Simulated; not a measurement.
# Sn: symmetry broken, then relaxed and further scans, part 3 of 4

The task, for Sn: break the symmetry and see whether a relaxation comes back.

DFT r2SCAN, scalar-relativistic, plane waves, PAW. Earlier steps stand in the parts before.

**6. The reference: the undisturbed cell on the scan's mesh**

input.yaml

```yaml
crystal:
  lattice:
    - [0.0, -3.782571595, 3.782571595]
    - [3.782571595, -3.782571595, 0.0]
    - [3.782571595, 0.0, 3.782571595]
  atoms:
    - { symbol: Sn, position: [0.0, 0.0, 0.0] }
    - { symbol: Sn, position: [0.25, 0.25, 0.25] }
    - { symbol: Sn, position: [0.5, 0.5, 0.5] }
    - { symbol: Sn, position: [0.75, 0.75, 0.75] }
basis:
  ecutwfc: 500
kpoints:
  mp_grid: { grid: [8, 8, 8] }
hamiltonian:
  xc: r2scan
scf:
  occupations: { method: gaussian, width: 0.15 }
output:
  forces: true
  stress: true
  eigenvalues: true
  write_density: true
  write_potential: true
  elf: true
  volumetric_format: npy
```

The run is started by

```
$ dft run input.yaml --threads 1 --pin off --max-ram 2560MiB --backend cpu --events-out ev --progress --plain --runs-dir out
```

Output:

```text
Warning: RAYON_NUM_THREADS=1 ignored (pool sized by the plan → 1); use --threads N
Engine: dft, x86_64-unknown-linux-gnu
Pseudopotentials: kind: paw
Pseudopotential: Sn, paw, valence charge 14, recommended cutoff 500 eV (meta_gga), Sn.paw
Functional definition: r2SCAN
  parameter k0 = 0.174
  parameter k1 = 0.065
  parameter a1 = 4.9479
  exchange = r2scan_x(k0 = k0, k1 = k1, a1 = a1)
  correlation = r2scan_c
Crystal: 4 atoms, lattice volume = 108.241 Å³
Basis set: ecut = 500 eV, 2733 PW (Γ), exchange–correlation on 160×160×160 points (64 copies of the dense FFT grid, shifted against one another)
Bands: 34, of which v1, the nominal top of the filled ones, is band 28 counted from 1 (27 counted from 0)
Symmetry: 192 space group operations
Space group: Im-3m (ITA 229), of the structure as read, at distance tolerance 4.8e-5 Å
k-points: 29 of 512
Non-local potential: Sn, projectors of the file, l = 0: 2, l = 1: 2, l = 2: 2, l = 3: 2
PAW form: soft (Blöchl's): semilocal exchange-correlation on the pseudo side does not see the compensation charge
PAW frozen core: Sn, regenerated for the run's functional (the file was generated under x = pbe(κ = 0.804, μ = 0.2195149727645171), c = pbe(β = 0.06672455060314922))
PAW one-centre angular grid: Sn, 590 points (default); XC on 249 of its mesh's 2787 points in the sphere
Initial density: superposition of atomic densities (neutral atoms: chi_scale 0, normalization atom), corrected by the library's trained network
Initial wavefunctions: pseudopotential atomic-orbital guess
Functional: x = r2scan, c = r2scan; τ floored in thin density (d = 2e-4 eV/Å³)
SCF iter   1: F=—  HF=-24153.463932 eV  |F-HF|=—  |Δ(HF+E_count)|=         —  Δρ=4.75e-3  dr2=1.11e-2  dr2_τ=1.01e-3  ethr=1.77e-3  ⟨swp⟩=6.4  Hψ=4191  notcnv=0
preconditioner: auto → Kerker (q_TF=auto, 2.445 Å⁻¹)  [metal: Δε(μ)=0.047 eV  Ē_g=19.979 eV  σ=0.150 eV  W_gap=0.17  n_scr=26 (ndim 8)  ℏωp=26.7 eV  f_vac=0.000  D(μ)=3.85/eV (n_scr^D=26)]
SCF iter   2: F=—  HF=-24153.492815 eV  |F-HF|=—  |Δ(HF+E_count)|=   2.89e-2  Δρ=1.91e-3  dr2=1.80e-3  dr2_τ=8.34e-5  ethr=1.99e-5  ⟨swp⟩=2.0  Hψ=2056  notcnv=0  defer=1
SCF iter   3: F=—  HF=-24153.494653 eV  |F-HF|=—  |Δ(HF+E_count)|=   1.84e-3  Δρ=7.49e-4  dr2=3.55e-4  dr2_τ=1.02e-5  ethr=3.22e-6  ⟨swp⟩=2.0  Hψ=1203  notcnv=0  defer=1
SCF iter   4: F=—  HF=-24153.495114 eV  |F-HF|=—  |Δ(HF+E_count)|=   4.61e-4  Δρ=1.83e-4  dr2=3.09e-5  dr2_τ=2.13e-7  ethr=6.35e-7  ⟨swp⟩=2.0  Hψ=1784  notcnv=0  defer=1
SCF iter   5: F=—  HF=-24153.495149 eV  |F-HF|=—  |Δ(HF+E_count)|=   3.54e-5  Δρ=4.54e-5  dr2=2.24e-6  dr2_τ=2.99e-8  ethr=5.51e-8  ⟨swp⟩=2.0  Hψ=1211  notcnv=0  defer=1
SCF iter   6: F=-24153.495157 eV  HF=-24153.495157 eV  |F-HF|=3.08e-7  |Δ(HF+E_count)|=   7.50e-6  Δρ=1.07e-5  dr2=9.30e-8  dr2_τ=3.85e-9  ethr=1.79e-10  ⟨swp⟩=11.7  Hψ=7775  notcnv=0
SCF 1 converged in 6 iterations: F = -24153.495157 eV  dr2 = 9.30e-8
SCF converged after 6 iterations
Free energy (F): -24153.495157 eV
Harris-Foulkes:  -24153.495157 eV  (|F-HF|=3.08e-7)
Internal energy: -24153.452634 eV  (E = F + TS)
E sigma→0 (E₀):  -24153.473896 eV
Entropy (-TS):   -0.042523 eV (-10.631 meV/atom)
Fermi energy:    10.840273 eV
--- Per-component energies (eV) ---
  E_band       = -356.695188
  E_kinetic    = 743.198855
  E_local      = -3281.790577  (includes V_loc(G=0)·N_el)
  E_nonlocal   = -132.612709
  E_hartree    = 2076.052985
  E_xc         = -1500.165985
  E_vxc        = -419.925306  (∫ρ·V_xc dr)
  E_paw        = -16630.316294  (= ΣΔE_a)
  E_vpaw       = -1444.666510  (= ΣTr[D̂ρ^β])
  E_aug_tail   = -0.000001  (compensation charges beyond the density's cutoff)
  E_vtau       = 26.995474  (kinetic-family band-sum trace: ∫τ·v_τ [+ j·A + Jᵃ·Aᵃ] dr)
  E_ewald      = -5430.760187
  E_core_change = 2.941279  (= ΣΔE_core)
  E_smearing   = -0.042523  (= −TS)
  E_closure    = 0.000000  (closes the sum)
  Σ components = -24153.495157   (vs F -24153.495157, Δ=0.00e0)
--- Forces (eV/Å), atoms counted from 1 ---
  atom   1  Sn     0.00000000    -0.00000000     0.00000000
  atom   2  Sn     0.00000000     0.00000000    -0.00000000
  atom   3  Sn     0.00000000     0.00000000     0.00000000
  atom   4  Sn     0.00000000     0.00000000    -0.00000000
  max |Σ_I F_I| component: 2.13e-28 eV/Å
--- Stress (GPa, compression-positive) ---
        0.391718       0.000000      -0.000000
       -0.000000       0.391718       0.000000
        0.000000      -0.000000       0.391718
  P = ⅓ Tr σ = 0.3917 GPa (3.917 kbar)
--- Band table (eV; the first three rows and the last of 29) ---
  k-point 0: bands = ["-11.4772", "-11.4772", "-11.4550", "-11.4550", "-11.4550", "-11.3818", "-11.3818", "-11.3818", "-11.3818", "-11.3818", "-11.3818", "-11.3103", "-11.3103", "-11.3103", "-11.3103", "-11.3035", "-11.3035", "-11.2337", "-11.2337", "-11.2337", "-0.8154", "5.6014", "5.6014", "8.5769", "9.3221", "9.3221", "9.3221", "9.3221", "9.3221", "9.3221", "10.2700", "10.2700", "10.2700", "15.0490"]
  k-point 1: bands = ["-11.4695", "-11.4695", "-11.4555", "-11.4555", "-11.4393", "-11.4343", "-11.4103", "-11.4103", "-11.3567", "-11.3567", "-11.3265", "-11.3107", "-11.3107", "-11.3093", "-11.3093", "-11.3053", "-11.3053", "-11.2527", "-11.2357", "-11.2357", "-0.6796", "5.1645", "5.4557", "7.8420", "8.4953", "8.6912", "8.6912", "9.9843", "9.9843", "10.2135", "10.2135", "11.2385", "11.2956", "15.5728"]
  k-point 2: bands = ["-11.4657", "-11.4569", "-11.4569", "-11.4482", "-11.4482", "-11.4343", "-11.4343", "-11.3977", "-11.3495", "-11.3495", "-11.3123", "-11.3123", "-11.3094", "-11.3094", "-11.3033", "-11.2993", "-11.2993", "-11.2873", "-11.2416", "-11.2416", "-0.2715", "3.9204", "5.3208", "6.8789", "8.3298", "8.3298", "9.0263", "9.3897", "9.3897", "11.3513", "11.3513", "13.1057", "13.5738", "16.0151"]
  k-point 28: bands = ["-11.4600", "-11.4600", "-11.4600", "-11.4600", "-11.4164", "-11.4164", "-11.4164", "-11.4164", "-11.3382", "-11.3382", "-11.3382", "-11.3382", "-11.3222", "-11.3222", "-11.3222", "-11.3222", "-11.2515", "-11.2515", "-11.2515", "-11.2515", "2.7766", "2.7766", "2.7766", "2.7766", "8.9863", "8.9863", "8.9863", "8.9863", "13.9124", "13.9124", "13.9124", "13.9124", "15.6573", "15.6573"]
```

Wall time 40 s (1 thread of AMD EPYC (Zen 3), shared host); peak memory 0.68 GiB.

Density in a lattice plane of the grid's cell (edges 5.35 and 5.35 Å, at 0.000 of the third edge), which holds Sn.

Ten even steps from ' ' (0.08 e/Å³) to '@' (16.59 e/Å³):
```
####==::                                    ..==
::----..                                      ..
  ....                                          
                                                
                                                
                                                
                                                
                                                
                                                
                                                
                                                
                                                
                                                
                                                
                                                
                                                
                                            ....
::..                                      ..----
##==..                                    ::==##
@@##==..                                  ..==##
```
Columns run along the first of these edges and rows up along the second, over one cell in 24 and 20 even steps from the bottom left corner. Atoms in the plane (fractional): Sn at (0.00, 0.00).

ELF in the same plane.

Values, 12 rows by 12 columns:
```
0.05 0.05 0.28 0.35 0.32 0.23 0.24 0.24 0.24 0.32 0.35 0.27
0.32 0.28 0.32 0.35 0.36 0.32 0.36 0.35 0.35 0.33 0.36 0.35
0.37 0.35 0.35 0.37 0.32 0.32 0.37 0.34 0.34 0.37 0.33 0.32
0.23 0.32 0.36 0.32 0.23 0.24 0.35 0.34 0.33 0.34 0.35 0.24
0.15 0.23 0.32 0.32 0.24 0.16 0.24 0.35 0.34 0.34 0.35 0.24
0.14 0.24 0.36 0.37 0.35 0.24 0.15 0.24 0.35 0.37 0.36 0.24
0.15 0.24 0.35 0.34 0.34 0.35 0.24 0.16 0.24 0.32 0.32 0.23
0.23 0.24 0.35 0.34 0.33 0.34 0.35 0.24 0.23 0.32 0.36 0.32
0.37 0.32 0.33 0.37 0.34 0.34 0.37 0.32 0.32 0.37 0.35 0.35
0.32 0.35 0.36 0.33 0.35 0.35 0.36 0.32 0.36 0.35 0.32 0.28
0.05 0.27 0.35 0.32 0.24 0.24 0.24 0.23 0.32 0.35 0.28 0.05
0.00 0.05 0.32 0.37 0.23 0.15 0.14 0.15 0.23 0.37 0.32 0.05
```
Columns run along the first of these edges and rows up along the second, over one cell in 12 and 12 even steps from the bottom left corner. Atoms in the plane (fractional): Sn at (0.00, 0.00).

Both are smooth fields of the valence electrons: close to the nuclei they are not physical.

The cell is repeated 4 times, 4 atoms in all. The reference gives a free energy of -24153.4952 eV, pressure 0.39 GPa, largest force 0.000 eV/Å and gap on the mesh none (metal).

**7. Breaking the symmetry**

Cell sheared at random, sigma 0.01, atoms nudged by 0.01 Å. Displacements in the unstrained cell, with the mean shift removed:

```tsv
atom	ux (Å)	uy (Å)	uz (Å)
Sn1	0.005	0.010	0.006
Sn2	-0.007	-0.006	-0.003
Sn3	0.009	-0.008	-0.001
Sn4	-0.008	0.004	-0.002
```

Strain (xx, yy, zz, yz, xz, xy; engineering shear): (0.0024, -0.0002, -0.0022, 0.0151, -0.0030, -0.0102).

**8. The disturbed cell, one point**

input.yaml

```yaml
crystal:
  lattice:
    - [0.0137452775, -3.7532175118, 3.7457232379]
    - [3.8111046005, -3.8010917191, -0.0341289298]
    - [3.7861305582, 0.0091548874, 3.7686234028]
  atoms:
    - { symbol: Sn, position: [-0.0011589453, -0.0014205863, 0.0028645767] }
    - { symbol: Sn, position: [0.251303084, 0.2502111351, 0.2479010987] }
    - { symbol: Sn, position: [0.4996040446, 0.5024284127, 0.5000022571] }
    - { symbol: Sn, position: [0.7502518167, 0.7487810385, 0.7492320675] }
basis:
  ecutwfc: 500
kpoints:
  mp_grid: { grid: [8, 8, 8] }
hamiltonian:
  xc: r2scan
scf:
  occupations: { method: gaussian, width: 0.15 }
output:
  forces: true
  stress: true
  eigenvalues: true
```

The run is started by

```
$ dft run input.yaml --threads 1 --pin off --max-ram 2560MiB --backend cpu --events-out ev --progress --plain --runs-dir out
```

Output:

```text
Warning: RAYON_NUM_THREADS=1 ignored (pool sized by the plan → 1); use --threads N
[... 9 set-up lines as earlier in the session ...]
Crystal: 4 atoms, lattice volume = 108.231 Å³
Basis set: ecut = 500 eV, 2733 PW (Γ), exchange–correlation on 160×160×160 points (64 copies of the dense FFT grid, shifted against one another)
Bands: 34, of which v1, the nominal top of the filled ones, is band 28 counted from 1 (27 counted from 0)
Symmetry: 1 space group operations
Space group: P1 (ITA 1), of the structure as read, at distance tolerance 4.8e-5 Å
k-points: 260 of 512 (time reversal used)
[... 7 set-up lines as earlier in the session ...]
SCF iter   1: F=—  HF=-24153.468363 eV  |F-HF|=—  |Δ(HF+E_count)|=         —  Δρ=4.92e-3  dr2=1.18e-2  dr2_τ=9.92e-4  ethr=1.77e-3  ⟨swp⟩=7.2  Hψ=38014  notcnv=0
preconditioner: auto → Kerker (q_TF=auto, 2.445 Å⁻¹)  [metal: Δε(μ)=0.003 eV  Ē_g=19.975 eV  σ=0.150 eV  W_gap=0.01  n_scr=26 (ndim 8)  ℏωp=26.7 eV  f_vac=0.000  D(μ)=3.65/eV (n_scr^D=26)]
SCF iter   2: F=—  HF=-24153.496559 eV  |F-HF|=—  |Δ(HF+E_count)|=   2.82e-2  Δρ=1.88e-3  dr2=1.69e-3  dr2_τ=9.26e-5  ethr=2.12e-5  ⟨swp⟩=2.0  Hψ=18350  notcnv=0  defer=2
SCF iter   3: F=—  HF=-24153.498339 eV  |F-HF|=—  |Δ(HF+E_count)|=   1.78e-3  Δρ=8.02e-4  dr2=3.85e-4  dr2_τ=1.20e-5  ethr=3.02e-6  ⟨swp⟩=2.0  Hψ=10729  notcnv=0  defer=2
SCF iter   4: F=—  HF=-24153.498818 eV  |F-HF|=—  |Δ(HF+E_count)|=   4.78e-4  Δρ=1.78e-4  dr2=3.13e-5  dr2_τ=1.84e-7  ethr=6.87e-7  ⟨swp⟩=2.0  Hψ=15900  notcnv=0  defer=2
```

Wall time 3.7 min (1 thread of AMD EPYC (Zen 3), shared host).

The run hit its time limit, so its numbers aren't used.

[end of part 3 of 4]
